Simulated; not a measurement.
# YMg3As3: a trial structure relaxed, part 3 of 3

Aim: relax a trial structure of YMg3As3 and see where it ends.

DFT PBE, scalar-relativistic, plane waves, PAW. Earlier steps stand in the parts before.

### 4 Full relaxation

The end of the coarse run is made exact in the group found at a tolerance of 0.06 Å and reduced to its primitive cell.

input.yaml reads:

```yaml
crystal:
  lattice:
    - [5.6945342051, 0.0, 0.0]
    - [0.0, 5.6945342051, 0.0]
    - [0.0, 0.0, 5.6945342051]
  atoms:
    - { symbol: "Y", position: [0.5, 0.5, 0.5] }
    - { symbol: Mg, position: [0.5, 0.0, 0.5] }
    - { symbol: Mg, position: [0.5, 0.5, 0.0] }
    - { symbol: Mg, position: [0.0, 0.5, 0.5] }
    - { symbol: As, position: [0.0, 0.5, 0.0] }
    - { symbol: As, position: [0.0, 0.0, 0.5] }
    - { symbol: As, position: [0.5, 0.0, 0.0] }
basis:
  ecutwfc: 420
kpoints:
  mp_grid: { grid: [8, 8, 8] }
hamiltonian:
  xc: pbe
scf:
  occupations: { method: gaussian, width: 0.1 }
output:
  forces: true
  stress: true
  eigenvalues: true
relax:
  adjacent_minimum: "off"
  f_tol: 0.01
  max_steps: 80
  cell: { stress_tol: 0.05 }
```

Run with:

```console
$ dft run input.yaml --threads 1 --pin off --max-ram 2048MiB --backend cpu --events-out ev --progress --plain --runs-dir out
```

Standard output:

```text
Warning: RAYON_NUM_THREADS=1 ignored (pool sized by the plan → 1); use --threads N
Engine: dft, aarch64-unknown-linux-gnu
Pseudopotentials: kind: paw
Pseudopotential: Y, paw, valence charge 11, recommended cutoff 420 eV (normal), Y.paw
Pseudopotential: Mg, paw, valence charge 10, recommended cutoff 420 eV (normal), Mg.paw
Pseudopotential: As, paw, valence charge 15, recommended cutoff 420 eV (normal), As.paw
Functional definition: PBE
  parameter kappa = 0.804
  parameter beta = 0.06672455060314922
  exchange = pbe_x(kappa = kappa, mu = beta*pi^2/3)
  correlation = pbe_c(beta = beta)
Crystal: 7 atoms, lattice volume = 184.661 Å³
Basis set: ecut = 420 eV, 3695 PW (Γ), exchange–correlation on 80×80×80 points (8 copies of the dense FFT grid, shifted against one another)
Bands: 52, of which v1, the nominal top of the filled ones, is band 43 counted from 1 (42 counted from 0)
Symmetry: 48 space group operations
Space group: Pm-3m (ITA 221), of the structure as read, at distance tolerance 5.7e-5 Å
k-points: 35 of 512
Non-local potential: Y, projectors of the file, l = 0: 3, l = 1: 2, l = 2: 2, l = 3: 1
Non-local potential: Mg, projectors of the file, l = 0: 3, l = 1: 2, l = 2: 1
Non-local potential: As, projectors of the file, l = 0: 2, l = 1: 2, l = 2: 3, l = 3: 1
PAW form: soft (Blöchl's): semilocal exchange-correlation on the pseudo side does not see the compensation charge
PAW one-centre angular grid: Y, 590 points (default); XC on 64 Gauss nodes
PAW one-centre angular grid: Mg, 110 points (default); XC on 64 Gauss nodes
PAW one-centre angular grid: As, 590 points (default); XC on 64 Gauss nodes
Initial density: superposition of atomic densities (neutral atoms: chi_scale 0, normalization atom), corrected by the library's trained network
Initial wavefunctions: pseudopotential atomic-orbital guess
Functional: x = pbe(κ = 0.804, μ = 0.2195149727645171), c = pbe(β = 0.06672455060314922)
SCF iter   1: F=—  HF=-24184.596264 eV  |F-HF|=—  |Δ(HF+E_count)|=         —  Δρ=4.58e-3  dr2=1.09e-1  ethr=1.77e-3  ⟨swp⟩=7.1  Hψ=7514  notcnv=0
preconditioner: auto → LDOS  [metal: Δε(μ)=0.008 eV  Ē_g=5.688 eV  σ=0.100 eV  W_gap=0.05  n_scr=32 (ndim 8)  ℏωp=13.4 eV  f_vac=0.019  D(μ)=8.77/eV (n_scr^D=80)  β→1.0]
SCF iter   2: F=—  HF=-24184.586605 eV  |F-HF|=—  |Δ(HF+E_count)|=   9.66e-3  Δρ=1.33e-3  dr2=3.48e-3  ethr=1.27e-4  ⟨swp⟩=1.1  Hψ=2131  notcnv=0
SCF iter   3: F=—  HF=-24184.588110 eV  |F-HF|=—  |Δ(HF+E_count)|=   1.51e-3  Δρ=6.67e-4  dr2=2.69e-3  ethr=4.05e-6  ⟨swp⟩=2.0  Hψ=2798  notcnv=0
SCF iter   4: F=—  HF=-24184.587841 eV  |F-HF|=—  |Δ(HF+E_count)|=   2.69e-4  Δρ=1.60e-4  dr2=5.27e-5  ethr=3.12e-6  ⟨swp⟩=2.0  Hψ=2782  notcnv=0
SCF iter   5: F=—  HF=-24184.587818 eV  |F-HF|=—  |Δ(HF+E_count)|=   2.28e-5  Δρ=6.82e-5  dr2=1.01e-5  ethr=6.13e-8  ⟨swp⟩=2.0  Hψ=2809  notcnv=0
SCF iter   6: F=—  HF=-24184.587909 eV  |F-HF|=—  |Δ(HF+E_count)|=   9.11e-5  Δρ=2.11e-5  dr2=1.36e-6  ethr=1.17e-8  ⟨swp⟩=2.0  Hψ=2376  notcnv=0
SCF iter   7: F=—  HF=-24184.587909 eV  |F-HF|=—  |Δ(HF+E_count)|=   1.95e-7  Δρ=9.92e-6  dr2=2.15e-7  ethr=1.58e-9  ⟨swp⟩=2.2  Hψ=2991  notcnv=0
SCF iter   8: F=-24184.587909 eV  HF=-24184.587909 eV  |F-HF|=5.37e-9  |Δ(HF+E_count)|=   9.00e-9  Δρ=3.17e-6  dr2=1.23e-8  ethr=1.16e-10  ⟨swp⟩=8.6  Hψ=6803  notcnv=0
SCF 1 converged in 8 iterations: F = -24184.587909 eV  dr2 = 1.23e-8
relax step   1: F+E_penalty+E_count = -24184.58790895 eV  Δ(F+E_penalty+E_count) = +0.000e0 eV  max|allowed force component| = 5.740e-29 eV/Å  Δτ_max = 0.0000 Å  P = +0.180 GPa  Ω = 184.661 Å³  (8 SCF iters, dr2 threshold 1.00e-7 eV, accepted)
Crystal: 7 atoms, lattice volume = 185.691 Å³
Initial density: handed on by an earlier stage of this run
Initial wavefunctions: those handed on with the density
iter 1 solved again at ethr=7.22e-6 eV; its pass at ethr=3.10e-3 eV (dr2=6.21e-3 eV) is discarded
SCF iter   1: F=—  HF=-24184.588864 eV  |F-HF|=—  |Δ(HF+E_count)|=         —  Δρ=8.33e-4  dr2=6.27e-3  ethr=7.22e-6  ⟨swp⟩=1.0  Hψ=5710  notcnv=0
preconditioner: auto → LDOS  [metal: Δε(μ)=0.020 eV  Ē_g=5.644 eV  σ=0.100 eV  W_gap=0.11  n_scr=32 (ndim 8)  ℏωp=13.3 eV  f_vac=0.021  D(μ)=8.69/eV (n_scr^D=80)  β→1.0]
SCF iter   2: F=—  HF=-24184.588320 eV  |F-HF|=—  |Δ(HF+E_count)|=   5.44e-4  Δρ=1.52e-4  dr2=1.15e-4  ethr=7.22e-6  ⟨swp⟩=1.0  Hψ=1820  notcnv=0
SCF iter   3: F=—  HF=-24184.588311 eV  |F-HF|=—  |Δ(HF+E_count)|=   9.06e-6  Δρ=5.59e-5  dr2=1.11e-5  ethr=1.34e-7  ⟨swp⟩=2.2  Hψ=2970  notcnv=0
SCF iter   4: F=—  HF=-24184.588411 eV  |F-HF|=—  |Δ(HF+E_count)|=   1.00e-4  Δρ=2.23e-5  dr2=1.47e-6  ethr=1.29e-8  ⟨swp⟩=2.1  Hψ=2690  notcnv=0
SCF iter   5: F=—  HF=-24184.588411 eV  |F-HF|=—  |Δ(HF+E_count)|=   7.16e-8  Δρ=8.55e-6  dr2=2.46e-7  ethr=1.71e-9  ⟨swp⟩=2.3  Hψ=3245  notcnv=0
SCF iter   6: F=-24184.588411 eV  HF=-24184.588411 eV  |F-HF|=7.90e-8  |Δ(HF+E_count)|=   1.21e-8  Δρ=3.41e-6  dr2=4.89e-8  ethr=9.41e-11  ⟨swp⟩=5.3  Hψ=6667  notcnv=0
SCF 2 converged in 6 iterations: F = -24184.588411 eV  dr2 = 4.89e-8
relax step   2: F+E_penalty+E_count = -24184.58841102 eV  Δ(F+E_penalty+E_count) = -5.021e-4 eV  max|allowed force component| = 1.285e-29 eV/Å  Δτ_max = 0.0000 Å  P = -0.005 GPa  Ω = 185.691 Å³  energy of the carried Pulay correction = -5.775e-5 eV  (6 SCF iters, dr2 threshold 8.09e-8 eV, accepted)
Initial wavefunctions: pseudopotential atomic-orbital guess (no wavefunctions were taken with the density)
iter 1 solved again at ethr=1.25e-8 eV; its pass at ethr=3.10e-3 eV (dr2=1.08e-5 eV) is discarded
SCF iter   1: F=—  HF=-24184.588346 eV  |F-HF|=—  |Δ(HF+E_count)|=         —  Δρ=2.74e-5  dr2=1.12e-7  ethr=1.25e-8  ⟨swp⟩=3.9  Hψ=12722  notcnv=0
preconditioner: auto → LDOS  [metal: Δε(μ)=0.018 eV  Ē_g=5.637 eV  σ=0.100 eV  W_gap=0.10  n_scr=32 (ndim 8)  ℏωp=13.3 eV  f_vac=0.021  D(μ)=8.64/eV (n_scr^D=80)  β→1.0]
SCF iter   2: F=—  HF=-24184.588468 eV  |F-HF|=—  |Δ(HF+E_count)|=   1.22e-4  Δρ=3.88e-6  dr2=5.43e-8  ethr=1.30e-10  ⟨swp⟩=2.5  Hψ=3494  notcnv=0
SCF iter   3: F=—  HF=-24184.588468 eV  |F-HF|=—  |Δ(HF+E_count)|=   9.81e-8  Δρ=2.10e-6  dr2=3.86e-9  ethr=6.31e-11  ⟨swp⟩=2.0  Hψ=2996  notcnv=0
SCF iter   4: F=—  HF=-24184.588468 eV  |F-HF|=—  |Δ(HF+E_count)|=   8.38e-8  Δρ=7.19e-7  dr2=1.66e-9  ethr=4.48e-12  ⟨swp⟩=2.0  Hψ=2858  notcnv=0
SCF iter   5: F=—  HF=-24184.588468 eV  |F-HF|=—  |Δ(HF+E_count)|=  4.51e-10  Δρ=3.33e-7  dr2=2.28e-10  ethr=1.94e-12  ⟨swp⟩=2.0  Hψ=2875  notcnv=0
SCF iter   6: F=-24184.588468 eV  HF=-24184.588468 eV  |F-HF|=5.82e-11  |Δ(HF+E_count)|=  1.46e-10  Δρ=1.22e-7  dr2=3.17e-11  ethr=1.00e-12  ⟨swp⟩=4.6  Hψ=6233  notcnv=0
SCF 3 converged in 6 iterations: F = -24184.588468 eV  dr2 = 3.17e-11
relax step   3: F+E_penalty+E_count = -24184.58846796 eV  Δ(F+E_penalty+E_count) = -5.694e-5 eV  max|allowed force component| = 1.200e-29 eV/Å  Δτ_max = 0.0000 Å  P = -0.005 GPa  Ω = 185.691 Å³  stress off target by 4.90e-3 GPa  SCF on the basis re-selected at this cell (its energy is not comparable with the rows above)  (6 SCF iters)
basis re-selected at this cell: Δ(F+E_penalty+E_count) = -5.694e-5 eV, ΔP = +0.000 GPa vs the last step (what re-selecting the basis moved, of the pressure what is left beyond the Pulay correction that the steps carried, after the strain that the cell walked since its last selection, with what the two solves' SCF thresholds leave and, on support functions, any second-order correction that the steps lacked; it is no measure of the basis error at this ecutwfc). This SCF's stress stands 4.90e-3 GPa from its target on what of the cell is left free (relax.cell.stress_tol is 5.00e-2 GPa) and its largest allowed force component is 1.20e-29 eV/Å (relax.f_tol is 1.00e-2 eV/Å): within both
SCF converged after 6 iterations
Free energy (F): -24184.588468 eV
Harris-Foulkes:  -24184.588468 eV  (|F-HF|=5.82e-11)
Internal energy: -24184.545274 eV  (E = F + TS)
E sigma→0 (E₀):  -24184.566871 eV
Entropy (-TS):   -0.043194 eV (-6.171 meV/atom)
Fermi energy:    6.684203 eV
--- Per-component energies (eV) ---
  E_band       = -2043.978699
  E_kinetic    = 834.873999
  E_local      = -11479.436251  (includes V_loc(G=0)·N_el)
  E_nonlocal   = -1673.949619
  E_hartree    = 5127.621886
  E_xc         = -492.726131
  E_vxc        = -541.967523  (∫ρ·V_xc dr)
  E_paw        = -9206.554415  (= ΣΔE_a)
  E_vpaw       = 561.256892  (= ΣTr[D̂ρ^β])
  E_aug_tail   = 0.000011  (compensation charges beyond the density's cutoff)
  E_ewald      = -7294.374754
  E_smearing   = -0.043194  (= −TS)
  E_closure    = 0.000000  (closes the sum)
  Σ components = -24184.588468   (vs F -24184.588468, Δ=0.00e0)
--- Forces (eV/Å), atoms counted from 1 ---
  atom   1  Y      0.00000000     0.00000000    -0.00000000
  atom   2  Mg    -0.00000000     0.00000000    -0.00000000
  atom   3  Mg     0.00000000    -0.00000000     0.00000000
  atom   4  Mg    -0.00000000    -0.00000000     0.00000000
  atom   5  As     0.00000000     0.00000000    -0.00000000
  atom   6  As    -0.00000000    -0.00000000    -0.00000000
  atom   7  As     0.00000000     0.00000000    -0.00000000
  max |Σ_I F_I| component: 1.91e-29 eV/Å
--- Stress (GPa, compression-positive) ---
       -0.004897      -0.000000       0.000000
       -0.000000      -0.004897       0.000000
        0.000000       0.000000      -0.004897
  P = ⅓ Tr σ = -0.0049 GPa (-0.049 kbar)
--- Band table (eV; the first three rows and the last of 35) ---
  k-point 0: bands = ["-69.3157", "-69.3156", "-69.3156", "-36.6408", "-36.1385", "-36.1385", "-36.1385", "-36.0393", "-36.0393", "-36.0393", "-36.0392", "-36.0392", "-36.0392", "-28.8858", "-28.8852", "-28.8852", "-28.8662", "-28.8662", "-28.8662", "-28.8647", "-28.8647", "-28.8647", "-28.8207", "-28.8207", "-28.8198", "-28.8116", "-28.8116", "-28.8116", "-16.7224", "-16.7224", "-16.7224", "-4.2786", "-3.1366", "-3.1366", "3.4130", "3.4130", "3.4130", "4.3155", "5.0317", "5.0317", "5.0317", "5.3943", "5.3943", "6.9694", "6.9694", "6.9694", "7.1667", "7.1667", "7.1667", "10.6003", "10.6003", "10.6003"]
  k-point 1: bands = ["-69.3157", "-69.3156", "-69.3156", "-36.6419", "-36.1385", "-36.1385", "-36.1372", "-36.0393", "-36.0393", "-36.0393", "-36.0392", "-36.0392", "-36.0392", "-28.8858", "-28.8852", "-28.8852", "-28.8662", "-28.8661", "-28.8661", "-28.8648", "-28.8648", "-28.8647", "-28.8207", "-28.8206", "-28.8198", "-28.8116", "-28.8116", "-28.8116", "-16.7236", "-16.7224", "-16.7224", "-4.2409", "-3.1804", "-3.1282", "3.1838", "3.4494", "3.4494", "4.4834", "4.6589", "4.9249", "4.9249", "5.4726", "6.0475", "6.8860", "6.8860", "6.9020", "7.1803", "7.3666", "7.3666", "9.9335", "10.4673", "10.4673"]
  k-point 2: bands = ["-69.3157", "-69.3156", "-69.3156", "-36.6445", "-36.1385", "-36.1385", "-36.1343", "-36.0394", "-36.0393", "-36.0393", "-36.0392", "-36.0392", "-36.0392", "-28.8857", "-28.8853", "-28.8852", "-28.8662", "-28.8660", "-28.8660", "-28.8649", "-28.8649", "-28.8647", "-28.8206", "-28.8205", "-28.8199", "-28.8116", "-28.8116", "-28.8116", "-16.7263", "-16.7224", "-16.7224", "-4.1335", "-3.3031", "-3.1078", "2.8732", "3.5535", "3.5535", "3.9458", "4.6799", "4.6799", "5.2642", "5.6848", "6.7548", "6.7548", "6.7814", "6.8651", "7.2139", "7.8007", "7.8007", "9.0255", "10.1063", "10.1063"]
  k-point 34: bands = ["-69.3156", "-69.3156", "-69.3156", "-36.6625", "-36.1376", "-36.1376", "-36.1160", "-36.0399", "-36.0399", "-36.0399", "-36.0388", "-36.0388", "-36.0388", "-28.8853", "-28.8853", "-28.8853", "-28.8656", "-28.8656", "-28.8656", "-28.8654", "-28.8654", "-28.8654", "-28.8201", "-28.8201", "-28.8201", "-28.8119", "-28.8115", "-28.8115", "-16.7299", "-16.7299", "-16.7299", "-3.4414", "-3.4414", "-3.4414", "2.3623", "2.3623", "2.3623", "3.8296", "4.5781", "6.3399", "6.3399", "6.3399", "6.8321", "6.8321", "7.3357", "7.3357", "7.3357", "7.4174", "7.4174", "10.9732", "10.9732", "10.9732"]
--- Relaxed structure (2 steps of the walk, 2 accepted, 1 SCFs on fresh bases) ---
  F+E_penalty+E_count = -24184.58846796 eV   max|allowed force component| = 1.200e-29 eV/Å   (the final SCF, on the basis selected at the relaxed cell)
  cell:  # Å, volume = 185.6910 Å³
    - [5.705104625354502, -9.62964972193618e-35, -6.419766481290785e-35]
    - [-9.62964972193618e-35, 5.705104625354502, 0.0]
    - [-6.419766481290785e-35, 0.0, 5.705104625354502]
  atoms:
    - { symbol: Y, position: [0.5, 0.5, 0.5] }
    - { symbol: Mg, position: [0.5, 4.467526212919105e-47, 0.5] }
    - { symbol: Mg, position: [0.5, 0.5, 8.495649907499053e-47] }
    - { symbol: Mg, position: [1.669829798365425e-46, 0.5, 0.5] }
    - { symbol: As, position: [-5.0973231253816795e-46, 0.5, 2.929497650634007e-48] }
    - { symbol: As, position: [-6.5327715044073446e-46, -1.6844611491145539e-47, 0.5] }
    - { symbol: As, position: [0.5, 2.416847489100868e-47, 4.394292459862579e-47] }
```

It took 54 s on 1 thread of Arm Neoverse V2, shared host; peak memory 0.56 GiB.

Relaxation path:

| step | E - E(step 1) (eV/cell) | largest force component (eV/Å) | pressure (GPa) | volume (Å³) |
| --- | --- | --- | --- | --- |
| 1 | 0.0000 | 0.0000 | 0.18 | 184.66 |
| 2 | -0.0005 | 0.0000 | 0.00 | 185.69 |
| 3 | -0.0006 | 0.0000 | 0.00 | 185.69 |

Step 1 is the start. Step 3 repeats the geometry before it on a plane-wave basis chosen anew for that cell, so its energy need not be comparable with the rows above.

|  | before | after | change |
| --- | --- | --- | --- |
| a (Å) | 5.695 | 5.705 | +0.2 % |
| b (Å) | 5.695 | 5.705 | +0.2 % |
| c (Å) | 5.695 | 5.705 | +0.2 % |
| volume (Å³/atom) | 26.38 | 26.53 | +0.6 % |
| shortest distance (Å) | 2.847 | 2.853 | +0.2 % |
| space group (0.01 Å) | Pm-3m | Pm-3m | same |

The run keeps the 48 symmetry operations of the start, so it could not have lowered the symmetry.

### 5 What came out

What follows sums up all 3 parts. Changes of volume or cell count from the first structure of part 1.

```
                              quantity                                                                      value
symmetry at the end (tolerance 0.05 Å)                                                space group Pm-3m (No. 221)
                     conventional cell  a = 5.705 Å, b = 5.705 Å, c = 5.705 Å, α = 90.00°, β = 90.00°, γ = 90.00°
                                volume                                                              26.53 Å³/atom
              energy over the elements                                                              +0.56 eV/atom
                       gap on the mesh                                                               none (metal)
```

In words: The space group Pm-3m (No. 221) is kept, and the volume per atom grows by 56.7 % from the first guess. With a positive formation energy it can't be a ground state. No finished test with a distortion of lower symmetry is shown, so the end may be a saddle point.
